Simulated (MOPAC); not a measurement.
# CuF (fluorocopper) at PM6

Aim: the adiabatic ionisation energy of CuF (fluorocopper) at PM6, from 2 runs. 

The results are computed with MOPAC 23.2.5.

8 further runs of the same task are left out: 1 that didn't finish, 7 set aside as unsound or not needed.

**What was measured.**

From NIST CCCBDB, for the gas: dipole moment 5.77 D.

From Huber and Herzberg, Constants of Diatomic Molecules, for the gas: bond length 1.74493 Å.

From NIST-JANAF tables, for the gas at 298.15 K: heat of formation -3 kcal/mol.

The results are compared with them further down.

## (1) The molecule

The species is CuF (2 atoms), meant as a singlet with charge 0. SMILES: `[F][Cu]`. All atoms were displaced at random from a relaxed shape. The run starts from this shape.

Bond lengths: F1–Cu2 1.776 Å.

## (2) A geometry optimisation at PM6

job.mop

```
pm6 precise bonds disp cycles=300 gnorm=0.02 aux(precision=9) threads=1
PM6 optimise
[F][Cu]
F      0.757288    -0.276357     0.379314
Cu    -0.760580     0.258994    -0.371049
```

On the command line:

```sh
$ mopac job.mop
```

job.out:

```text
MOPAC v23.2.5
PM6 CALCULATION RESULTS

 *  PM6        - The PM6 Hamiltonian to be used
 *  PRECISE    - TIGHTER CRITERIA TO BE USED
 *  THREADS=1  - MULTI-THREADING NOT USED
 *  CYCLES=    - DO A MAXIMUM OF 300 STEPS
 *  GNORM      - EXIT WHEN GRADIENT NORM DROPS BELOW 0.020
 *  AUX        - OUTPUT AUXILIARY INFORMATION
 *  DISP       - PRINT DISPERSION AND HYDROGEN BOND ENERGIES
 *  BONDS      - FINAL BOND-ORDER MATRIX TO BE PRINTED
pm6 precise bonds disp cycles=300 gnorm=0.02 aux(precision=9) threads=1
 PM6 optimise
 [F][Cu]
   ATOM   CHEMICAL          X               Y               Z
  NUMBER   SYMBOL      (ANGSTROMS)     (ANGSTROMS)     (ANGSTROMS)

     1       F          0.75728800  *  -0.27635700  *   0.37931400  *
     2      Cu         -0.76058000  *   0.25899400  *  -0.37104900  *

          CARTESIAN COORDINATES

    NO.       ATOM           X           Y           Z

     1         F          0.7573     -0.2764      0.3793
     2        Cu         -0.7606      0.2590     -0.3710

           Empirical Formula: F Cu  =     2 atoms

      MOLECULAR POINT GROUP   :   C*v

      RHF CALCULATION, NO. OF DOUBLY OCCUPIED LEVELS = 9

          Geometry optimization using EF

          DIAGONAL MATRIX USED AS START HESSIAN

 CYCLE:     1 TIME:   0.000 TIME LEFT:  2.00D  GRAD.:    62.165 HEAT:  10.79290
 CYCLE:     2 TIME:   0.008 TIME LEFT:  2.00D  GRAD.:    24.224 HEAT:  8.413312
 CYCLE:     3 TIME:   0.000 TIME LEFT:  2.00D  GRAD.:     1.824 HEAT:  8.105519
 CYCLE:     4 TIME:   0.000 TIME LEFT:  2.00D  GRAD.:     0.030 HEAT:  8.103637
 CYCLE:     5 TIME:   0.008 TIME LEFT:  2.00D  GRAD.:     0.004 HEAT:  8.103637

     GRADIENT =  0.00379 IS LESS THAN CUTOFF =  0.02000

 -------------------------------------------------------------------------------
 pm6 precise bonds disp cycles=300 gnorm=0.02 aux(precision=9) threads=1
 PM6 optimise
 [F][Cu]

     GEOMETRY OPTIMISED USING EIGENVECTOR FOLLOWING (EF).
     SCF FIELD WAS ACHIEVED

                              PM6 CALCULATION

          FINAL HEAT OF FORMATION =          8.10364 KCAL/MOL =      33.90562 KJ/MOL

          TOTAL ENERGY            =     -26028.90254 KCAL/MOL = ELECTRONIC ENERGY + CORE-CORE REPULSION
          ENERGY OF ATOMS         =      26037.00618 KCAL/MOL
                              SUM =          8.10364 KCAL/MOL
          DISPERSION ENERGY       =          0.00000 KCAL/MOL
                              SUM =          8.10364 KCAL/MOL = FINAL HEAT OF FORMATION

          TOTAL ENERGY            =      -1128.72004 EV
          ELECTRONIC ENERGY       =      -1659.43389 EV
          CORE-CORE REPULSION     =        530.71384 EV
          COSMO AREA              =         52.71 SQUARE ANGSTROMS
          COSMO VOLUME            =         33.80 CUBIC ANGSTROMS

          GRADIENT NORM           =          0.00379          =       0.00268 PER ATOM
          IONIZATION POTENTIAL    =          9.127078 EV
          HOMO LUMO ENERGIES (EV) =         -9.127  0.813
          NO. OF FILLED LEVELS    =          9
          MOLECULAR WEIGHT        =         82.5444         POINT GROUP:  C*v

          MOLECULAR DIMENSIONS (Angstroms)

            Atom       Atom       Distance
           Cu     2    F     1     1.65946
           Cu     2    F     1     0.00000
           Cu     2    F     1     0.00000

          SCF CALCULATIONS        =          6

          WALL-CLOCK TIME         =      0.031 SECONDS
          COMPUTATION TIME        =      0.017 SECONDS

   ATOM   CHEMICAL          X               Y               Z
  NUMBER   SYMBOL      (ANGSTROMS)     (ANGSTROMS)     (ANGSTROMS)

     1       F          0.73009929  *  -0.25677977  *   0.30654055  *
     2      Cu         -0.73339129  *   0.23941677  *  -0.29827555  *

                             CARTESIAN COORDINATES

   1    F        0.730099290    -0.256779765     0.306540555
   2   Cu       -0.733391290     0.239416765    -0.298275555

           Empirical Formula: F Cu  =     2 atoms

      MOLECULAR POINT GROUP   :   C*v

                  EIGENVALUES
 -37.66986 -14.84825 -14.27122 -14.27122 -11.31523 -11.31523 -11.17924 -11.17924
  -9.12708   0.81338 124.97454 124.97454 124.98379

              NET ATOMIC CHARGES AND DIPOLE CONTRIBUTIONS

  ATOM NO.   TYPE          CHARGE      No. of ELECS.   s-Pop       p-Pop       d-Pop
    1          F          -0.470411        7.4704     1.97795     5.49246
    2         Cu           0.470411       10.5296     0.64485     0.00100     9.88374
 DIPOLE           X         Y         Z       TOTAL
 POINT-CHG.    -3.307     1.121    -1.367     3.750
 HYBRID        -0.142     0.048    -0.059     0.161
 SUM           -3.448     1.169    -1.425     3.910

          ATOMIC ORBITAL ELECTRON POPULATIONS

     Atom    s        px        py        pz      x^2-y^2     xz        z^2       yz        xy
    1  F   1.97795   1.60531   1.95459   1.93256
    2 Cu   0.64485   0.00069   0.00014   0.00017   1.95869   1.96397   1.98948   1.99586   1.97574

          BONDING CONTRIBUTION OF EACH M.O.

  0.1071  0.9502  0.0001  0.0001  0.0000  0.0000  0.0000  0.0000  0.5001 -1.5532
 -0.0002 -0.0002 -0.0042

            (VALENCIES)   BOND ORDERS

     1  F     (0.779)     2 Cu 0.779

     2 Cu     (0.779)     1  F 0.779

 *                    *
 * JOB ENDED NORMALLY *
 *                    *

 TOTAL JOB TIME:             0.03 SECONDS

 == MOPAC DONE ==
```

It took 0.06 s on 1 thread of Arm Neoverse N1, shared host.

Steps, from the record of the run:

| step | energy from the first frame kept (eV) | largest force (eV/Å) |
| --- | --- | --- |
| 0 | 0.0000 | 1.9062 |
| 1 | -0.1032 | 0.7428 |
| 2 | -0.1165 | 0.0559 |
| 3 | -0.1166 | 0.0009 |
| 4 | -0.1166 | 0.0001 |

After the run. Bond lengths: F1–Cu2 1.659 Å.

## (3) The doublet cation: a geometry optimisation at PM6

input.mop

```
PM6 CHARGE=1 CYCLES=300 DISP GNORM=0.05 DOUBLET THREADS=1 AUX(PRECISION=6)
optimise of CuF

F      0.730099 1    -0.256780 1     0.306541 1
Cu    -0.733391 1     0.239417 1    -0.298276 1
```

On the command line:

```sh
$ mopac input.mop
```

input.out:

```text
MOPAC v23.2.5
PM6 CALCULATION RESULTS
[...]
 *  GNORM      - EXIT WHEN GRADIENT NORM DROPS BELOW 0.050
[...]
           Empirical Formula: F Cu  =     2 atoms
      MOLECULAR POINT GROUP   :   C*v
[...]
 CYCLE:     1 TIME:   0.000 TIME LEFT:  2.00D  GRAD.:   156.132 HEAT:  211.2764
[...]
 CYCLE:     7 TIME:   0.000 TIME LEFT:  2.00D  GRAD.:     0.032 HEAT:  199.6828
[...]
     SCF FIELD WAS ACHIEVED
[...]
                              SUM =        199.68275 KCAL/MOL = FINAL HEAT OF FORMATION
          TOTAL ENERGY            =      -1120.41239 EV
          ELECTRONIC ENERGY       =      -1689.76227 EV
          CORE-CORE REPULSION     =        569.34989 EV
          COSMO AREA              =         50.87 SQUARE ANGSTROMS
          COSMO VOLUME            =         32.41 CUBIC ANGSTROMS
          GRADIENT NORM           =          0.03178          =       0.02247 PER ATOM
          IONIZATION POTENTIAL    =         18.364858 EV
          ALPHA SOMO LUMO (EV)    =        -18.365 -6.406
          BETA  SOMO LUMO (EV)    =        -19.116 -7.813
          NO. OF ALPHA ELECTRONS  =          9
          NO. OF BETA  ELECTRONS  =          8
          MOLECULAR WEIGHT        =         82.5444         POINT GROUP:  C*v
[...]
                             CARTESIAN COORDINATES
   1    F        0.674178785    -0.222168762     0.220975138
   2   Cu       -0.677470785     0.204805762    -0.212710138
           Empirical Formula: F Cu  =     2 atoms
      MOLECULAR POINT GROUP   :   C*v
[...]
              NET ATOMIC CHARGES AND DIPOLE CONTRIBUTIONS
  ATOM NO.   TYPE          CHARGE      No. of ELECS.   s-Pop       p-Pop       d-Pop
    1          F          -0.054327        7.0543     1.97539     5.07893
    2         Cu           1.054327        9.9457     0.73175     0.00193     9.21199
 DIPOLE           X         Y         Z       TOTAL
 POINT-CHG.    -1.847     0.583    -0.593     2.026
 HYBRID        -0.290     0.092    -0.093     0.318
 SUM           -2.137     0.675    -0.686     2.344
[...]
                    (S**2)  =    0.750050
[...]
 * JOB ENDED NORMALLY *
[...]
```

Run time: 0.04 s. Hardware: 1 thread of Arm Neoverse N1, shared host.

The path in brief:

| step | energy from the first frame kept (eV) | largest force (eV/Å) |
| --- | --- | --- |
| 0 | 0.0000 | 4.7875 |
| 1 | -0.3867 | 3.7439 |
| 2 | -0.4756 | 1.4587 |
| 3 | -0.5017 | 0.3104 |
| 4 | -0.5027 | 0.0296 |
| 5 | -0.5027 | 0.0021 |
| 6 | -0.5027 | 0.0010 |

After the run. Bond lengths: F1–Cu2 1.482 Å.

## (4) Summary of results

Level: PM6.

| quantity | value |
| --- | --- |
| run 1, PM6: total energy at the end | -41.47970 Eh |
| run 1, PM6: dipole moment | 3.91 D |
| run 1, PM6: HOMO energy | -9.13 eV |
| run 1, PM6: LUMO energy | 0.81 eV |
| run 1, PM6: HOMO–LUMO gap | 9.94 eV |
| run 1, PM6: bond length | 1.659 Å |
| run 1, PM6: heat of formation | 8.1 kcal/mol |
| doublet cation: total energy at the end | -41.17440 Eh |
| doublet cation: HOMO energy (over α and β) | -18.36 eV |
| doublet cation: LUMO energy (over α and β) | -7.81 eV |
| doublet cation: bond length | 1.482 Å |
| doublet cation: heat of formation | 199.7 kcal/mol |
| doublet cation: ⟨S²⟩ | 0.750 |
| adiabatic ionisation energy (to the doublet cation, no zero-point term) | 8.308 eV |

**Reading.** The adiabatic ionisation energy (to the doublet cation, no zero-point term) is 8.31 eV (802 kJ/mol). The optimisation (run 1, PM6) took 4 steps and changed the energy by -0.117 eV. The measured dipole moment is 5.77 D (NIST CCCBDB); the computed value is 1.86 D (32 %) too low. Experiment gives 1.745 Å for the bond length (Huber and Herzberg, Constants of Diatomic Molecules), so the computed value is 0.085 Å (5 %) too low. The measured heat of formation at 298 K is -3.0 kcal/mol (NIST-JANAF tables); the method is off by +11.1 kcal/mol. The optimisation (doublet cation) took 6 steps and changed the energy by -0.503 eV.
